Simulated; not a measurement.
**CH₇GeN: a spread of methods and bases**

How do the results and run time of CH₇GeN respond when the settings are drawn wide?

The runs use an electronic-structure code, Gaussian basis; the settings change from run to run.

## (1) The molecule

The structure was relaxed beforehand with PBE0-D4 in a triple-zeta def2 set.

10 atoms, charge 0, spin multiplicity 1.

Atoms are counted from 1 here; the program's logs count them from 0.

Bond lengths: N1–C2 1.455 Å, N1–H4 1.012 Å, N1–H5 1.013 Å, C2–Ge3 1.966 Å, C2–H6 1.100 Å, C2–H7 1.093 Å, Ge3–H8 1.542 Å, Ge3–H9 1.536 Å, Ge3–H10 1.540 Å. Angles: C2–N1–H4 111.0°, C2–N1–H5 111.1°, H4–N1–H5 107.0°, N1–C2–Ge3 109.9°, N1–C2–H6 115.2°, N1–C2–H7 109.0°, Ge3–C2–H6 108.8°, Ge3–C2–H7 106.8°, H6–C2–H7 106.8°, C2–Ge3–H8 108.9°, C2–Ge3–H9 110.6°, C2–Ge3–H10 110.4°, H8–Ge3–H9 108.8°, H8–Ge3–H10 108.6°, H9–Ge3–H10 109.5°.

## (2) B3LYP5/def2-SVPD

This run has atoms shaken by 0.03 Å, a point charge of 2.00 e beside it, high accuracy, the search for lower states set to light.

File in.yaml:

```yaml
crystal:
  periodic: [false, false, false]
  atoms:
    - {symbol: N, position_ang: [-1.346386, 0.368200, -0.553323]}
    - {symbol: C, position_ang: [0.055123, 0.588511, -0.377370]}
    - {symbol: Ge, position_ang: [0.849204, -0.683363, 0.769930]}
    - {symbol: H, position_ang: [-1.504371, -0.548640, -1.073716]}
    - {symbol: H, position_ang: [-1.817701, 1.003630, -1.133585]}
    - {symbol: H, position_ang: [0.639592, 0.723728, -1.256537]}
    - {symbol: H, position_ang: [0.105602, 1.639062, 0.121021]}
    - {symbol: H, position_ang: [0.600651, -2.134584, 0.263040]}
    - {symbol: H, position_ang: [0.259642, -0.578710, 2.276260]}
    - {symbol: H, position_ang: [2.331103, -0.539118, 0.899819]}
basis:
  gaussian: {orbitals: def2-SVPD, point_charges: [{charge: 2.00, position_ang: [5.308, -0.026, -0.192]}]}
hamiltonian: {xc: {name: B3LYP5}}
accuracy: high
scf: {lower_state_search: light}
output: {forces: true}
```

On the command line:

```
dft run in.yaml --threads 2 --pin off --events-out ev --progress --plain --max-ram 4352MiB
```

Log (excerpt; [...] marks lines left out):

```text
Functional definition: B3LYP5
  name "B3LYP5"
  cite "Stephens, Devlin, Chabalowski & Frisch, J. Phys. Chem. 98, 11623 (1994) doi:10.1021/j100096a001"
  cite "Becke, Phys. Rev. A 38, 3098 (1988) doi:10.1103/PhysRevA.38.3098"
  cite "Lee, Yang & Parr, Phys. Rev. B 37, 785 (1988) doi:10.1103/PhysRevB.37.785"
  cite "Vosko, Wilk & Nusair, Can. J. Phys. 58, 1200 (1980) doi:10.1139/p80-159"
[...]
2749 factors; integrals over basis functions are off by at most 4.6e-9 eV
[...]
mean field -59146.46224678 eV, -2173.5923966572 hartree, gradient 1.6e-8 eV, S^2 0.000000; 0 other end points of the search recorded, 0 dependent functions left out
[...]
reference -59146.46229150 eV, -2173.5923983006 hartree; 26, 26 occupied and 108, 108 virtual orbitals, 2749 factors
Total energy: -59146.46229150 eV, -2173.5923983006 hartree
Atom 0 at    -1.346386     0.368200    -0.553323 Å, force    -0.007680    -4.001375    -0.464741 eV/Å
Atom 1 at     0.055123     0.588511    -0.377370 Å, force    -0.689393     3.660479     1.016012 eV/Å
Atom 2 at     0.849204    -0.683363     0.769930 Å, force    -2.411076    -1.584999     2.131833 eV/Å
Atom 3 at    -1.504371    -0.548640    -1.073716 Å, force     0.075535     1.220201     1.048900 eV/Å
Atom 4 at    -1.817701     1.003630    -1.133585 Å, force    -0.638876     1.719868    -0.740826 eV/Å
Atom 5 at     0.639592     0.723728    -1.256537 Å, force     0.800154    -0.033178    -1.581244 eV/Å
Atom 6 at     0.105602     1.639062     0.121021 Å, force     0.309655    -1.447092    -0.400637 eV/Å
Atom 7 at     0.600651    -2.134584     0.263040 Å, force     0.251788     0.236304     0.009553 eV/Å
Atom 8 at     0.259642    -0.578710     2.276260 Å, force     0.658573    -0.059534    -1.075528 eV/Å
Atom 9 at     2.331103    -0.539118     0.899819 Å, force     2.560874     0.470955    -0.299997 eV/Å
Dipole moment:    -0.890267     0.112742    -0.328593 e Å
```

Run time: 9 s. Hardware: 2 threads of Intel Xeon Platinum 8488C, shared host; peak memory 0.63 GiB.

Largest force 4.028 eV/Å, dipole 4.59 D.

## (3) SPW92/def2-TZVPP

Set apart from the defaults: the search for lower states set to full.

File in.yaml:

```yaml
crystal:
  periodic: [false, false, false]
  atoms:
    - {symbol: N, position_ang: [-1.382759, 0.339467, -0.552582]}
    - {symbol: C, position_ang: [0.027378, 0.644874, -0.365238]}
    - {symbol: Ge, position_ang: [0.846779, -0.687204, 0.825524]}
    - {symbol: H, position_ang: [-1.501895, -0.547242, -1.025662]}
    - {symbol: H, position_ang: [-1.836099, 1.043183, -1.122535]}
    - {symbol: H, position_ang: [0.619881, 0.706325, -1.289927]}
    - {symbol: H, position_ang: [0.117863, 1.613290, 0.134040]}
    - {symbol: H, position_ang: [0.566733, -2.096815, 0.267027]}
    - {symbol: H, position_ang: [0.253695, -0.587241, 2.239208]}
    - {symbol: H, position_ang: [2.371524, -0.479834, 0.893046]}
basis:
  gaussian: {orbitals: def2-TZVPP}
hamiltonian: {xc: {name: SPW92}}
scf: {lower_state_search: full}
output: {forces: true}
```

Launched as before.

Log (excerpt; [...] marks lines left out):

```text
Functional definition: SPW92
  name "SPW92"
  cite "Dirac, Proc. Camb. Phil. Soc. 26, 376 (1930) doi:10.1017/S0305004100016108"
  cite "Slater, Phys. Rev. 81, 385 (1951) doi:10.1103/PhysRev.81.385"
  cite "Perdew & Wang, Phys. Rev. B 45, 13244 (1992) doi:10.1103/PhysRevB.45.13244"
[...]
1106 factors; their error is unknown
[...]
mean field -59050.43041409 eV, -2170.0632918983 hartree, gradient 3.9e-5 eV, S^2 0.000000; 0 other end points of the search recorded, 0 dependent functions left out
[...]
reference -59050.43045107 eV, -2170.0632932576 hartree; 26, 26 occupied and 182, 182 virtual orbitals, 1106 factors
Total energy: -59050.43045107 eV, -2170.0632932576 hartree
Atom 0 at    -1.382759     0.339467    -0.552582 Å, force     0.553971     0.104090     0.425255 eV/Å
Atom 1 at     0.027378     0.644874    -0.365238 Å, force    -0.377413    -0.431084     0.173488 eV/Å
Atom 2 at     0.846779    -0.687204     0.825524 Å, force    -0.104848     0.195762    -0.152226 eV/Å
Atom 3 at    -1.501895    -0.547242    -1.025662 Å, force    -0.063343    -0.416737    -0.168892 eV/Å
Atom 4 at    -1.836099     1.043183    -1.122535 Å, force    -0.226636     0.317428    -0.202896 eV/Å
Atom 5 at     0.619881     0.706325    -1.289927 Å, force     0.197746    -0.012830    -0.214723 eV/Å
Atom 6 at     0.117863     1.613290     0.134040 Å, force     0.047402     0.238289     0.162305 eV/Å
Atom 7 at     0.566733    -2.096815     0.267027 Å, force    -0.013792     0.005550    -0.014872 eV/Å
Atom 8 at     0.253695    -0.587241     2.239208 Å, force    -0.018434     0.003295    -0.000788 eV/Å
Atom 9 at     2.371524    -0.479834     0.893046 Å, force     0.005346    -0.003763    -0.006651 eV/Å
Dipole moment:    -0.005163     0.118568    -0.318084 e Å
```

Run time: 1.8 s. Hardware: 2 threads of Intel Xeon Platinum 8488C, shared host.

Largest force 0.706 eV/Å, dipole 1.63 D.

## (4) SVWN5/aug-cc-pVTZ

in.yaml: that of step 3 with these lines changed.

```diff
@@ -14,5 +14,4 @@
 basis:
-  gaussian: {orbitals: def2-TZVPP}
-hamiltonian: {xc: {name: SPW92}}
-scf: {lower_state_search: full}
+  gaussian: {orbitals: aug-cc-pVTZ}
+hamiltonian: {xc: {name: SVWN5}}
 output: {forces: true}
```

The command is unchanged.

Log (excerpt; [...] marks lines left out):

```text
Functional definition: SVWN5
  name "SVWN5"
  cite "Dirac, Proc. Camb. Phil. Soc. 26, 376 (1930) doi:10.1017/S0305004100016108"
  cite "Slater, Phys. Rev. 81, 385 (1951) doi:10.1103/PhysRev.81.385"
  cite "Vosko, Wilk & Nusair, Can. J. Phys. 58, 1200 (1980) doi:10.1139/p80-159"
[...]
1285 factors; their error is unknown
[...]
mean field -59051.95390581 eV, -2170.1192791867 hartree, gradient 3.7e-5 eV, S^2 0.000000; 0 other end points of the search recorded, 0 dependent functions left out
[...]
reference -59051.95397362 eV, -2170.1192816787 hartree; 26, 26 occupied and 286, 286 virtual orbitals, 1285 factors
Total energy: -59051.95397362 eV, -2170.1192816787 hartree
Atom 0 at    -1.382759     0.339467    -0.552582 Å, force     0.547001     0.109989     0.389431 eV/Å
Atom 1 at     0.027378     0.644874    -0.365238 Å, force    -0.312142    -0.412282     0.200568 eV/Å
Atom 2 at     0.846779    -0.687204     0.825524 Å, force    -0.090775     0.172219    -0.137253 eV/Å
Atom 3 at    -1.501895    -0.547242    -1.025662 Å, force    -0.073101    -0.433737    -0.160519 eV/Å
Atom 4 at    -1.836099     1.043183    -1.122535 Å, force    -0.240671     0.326882    -0.202603 eV/Å
Atom 5 at     0.619881     0.706325    -1.289927 Å, force     0.172633    -0.018094    -0.206349 eV/Å
Atom 6 at     0.117863     1.613290     0.134040 Å, force     0.037219     0.228123     0.157415 eV/Å
Atom 7 at     0.566733    -2.096815     0.267027 Å, force    -0.010885     0.027988    -0.007514 eV/Å
Atom 8 at     0.253695    -0.587241     2.239208 Å, force    -0.010469     0.003283    -0.023389 eV/Å
Atom 9 at     2.371524    -0.479834     0.893046 Å, force    -0.018810    -0.004371    -0.009787 eV/Å
Dipole moment:     0.010633     0.119965    -0.311971 e Å
```

It took 3.6 s on 2 threads of Intel Xeon Platinum 8488C, shared host; peak memory 0.45 GiB.

Largest force 0.680 eV/Å, dipole 1.61 D.

## (5) r2SCANh/aug-cc-pVTZ

Options: high accuracy.

in.yaml: that of step 4 with these lines changed.

```diff
@@ -15,3 +15,4 @@
   gaussian: {orbitals: aug-cc-pVTZ}
-hamiltonian: {xc: {name: SVWN5}}
+hamiltonian: {xc: {name: r2SCANh}}
+accuracy: high
 output: {forces: true}
```

The command is unchanged.

Log (excerpt; [...] marks lines left out):

```text
Functional definition: r2SCANh
  name "r2SCANh"
  cite "Bursch, Neugebauer, Ehlert & Grimme, J. Chem. Phys. 156, 134105 (2022) doi:10.1063/5.0086040"
  cite "Furness, Kaplan, Ning, Perdew & Sun, J. Phys. Chem. Lett. 11, 8208 (2020) doi:10.1021/acs.jpclett.0c02405"
  cite "Furness, Kaplan, Ning, Perdew & Sun, J. Phys. Chem. Lett. 11, 9248 (2020) doi:10.1021/acs.jpclett.0c03077"
  parent r2scan
[...]
4746 factors; integrals over basis functions are off by at most 4.6e-9 eV
[...]
mean field -59158.83415140 eV, -2174.0470557660 hartree, gradient 2.2e-8 eV, S^2 0.000000; 0 other end points of the search recorded, 0 dependent functions left out
[...]
reference -59158.83415332 eV, -2174.0470558363 hartree; 26, 26 occupied and 286, 286 virtual orbitals, 4746 factors
Total energy: -59158.83415332 eV, -2174.0470558363 hartree
Atom 0 at    -1.382759     0.339467    -0.552582 Å, force    -0.162736    -0.036849    -0.075094 eV/Å
Atom 1 at     0.027378     0.644874    -0.365238 Å, force     0.214034     0.073295     0.035533 eV/Å
Atom 2 at     0.846779    -0.687204     0.825524 Å, force     0.040927    -0.064647     0.049288 eV/Å
Atom 3 at    -1.501895    -0.547242    -1.025662 Å, force     0.005533     0.073559     0.027683 eV/Å
Atom 4 at    -1.836099     1.043183    -1.122535 Å, force     0.030305    -0.061383     0.030147 eV/Å
Atom 5 at     0.619881     0.706325    -1.289927 Å, force    -0.048079    -0.007858     0.059822 eV/Å
Atom 6 at     0.117863     1.613290     0.134040 Å, force    -0.017047    -0.071257    -0.043821 eV/Å
Atom 7 at     0.566733    -2.096815     0.267027 Å, force     0.020309     0.121760     0.046425 eV/Å
Atom 8 at     0.253695    -0.587241     2.239208 Å, force     0.047775    -0.009894    -0.123422 eV/Å
Atom 9 at     2.371524    -0.479834     0.893046 Å, force    -0.131021    -0.016724    -0.006561 eV/Å
Dipole moment:     0.010528     0.119947    -0.311117 e Å
```

It took 57 s on 2 threads of Intel Xeon Platinum 8488C, shared host; peak memory 3.2 GiB.

Largest force 0.229 eV/Å, dipole 1.60 D.

[end of part 1 of 2]
